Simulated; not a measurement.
Crystal: HfB.

```
CELL_PARAMETERS angstrom
0.00000 2.31000 2.31000
2.31000 0.00000 2.31000
2.31000 2.31000 0.00000
ATOMIC_POSITIONS crystal
Hf 0.50000 0.50000 0.50000
B 0.00000 0.00000 0.00000
```

Base run:

- Program: an electronic-structure code
- Functional: PBEsol
- Potentials or basis: all-electron LAPW, scalar-relativistic
- Cutoff: 282 eV
- Density cutoff: 1128 eV
- Basis error allowed: 0.001 eV/atom
- k mesh: 10 × 10 × 10
- Occupations: fermi-dirac, width 0.05 eV
- Spin: no spin polarisation

Its results: pressure 23.3 GPa.

Problem. After a change of settings the same cell gave: pressure 29.6 GPa. Which change was it?
A. functional from PBEsol to LDA
B. k mesh from 10 × 10 × 10 to 6 × 6 × 6; occupations from fermi-dirac, width 0.05 eV to fermi-dirac, width 0.03 eV
C. functional from PBEsol to PBE
D. potentials or basis from all-electron LAPW, scalar-relativistic to all-electron PAW datasets made for the crystal; k mesh from 10 × 10 × 10 to 8 × 8 × 8

Solution. C.

PBE binds less tightly than PBEsol, so the same cell stands under more pressure.

Caveats: so large a pressure means that the cell lies far from this level's equilibrium, or that cutoff or potentials fall short (some runs); the pressure on the cell as given is tens of GPa (some runs).

Not every run made on this cell is shown here.

Time and hardware: 7 timed runs behind this (inputs of 2 atoms) needed 2.3 to 16 s of wall time each (median 9.7 s), on 1 to 2 threads of various AMD EPYC, Arm Neoverse and Intel Xeon processors. Of these: PBEsol single point (3 runs), 2.3 to 9.7 s each on 1 to 2 threads; LDA band structure, 16 s on one thread. Each time covers all that its run computed. The hosts were shared with other jobs. The program was a development build.
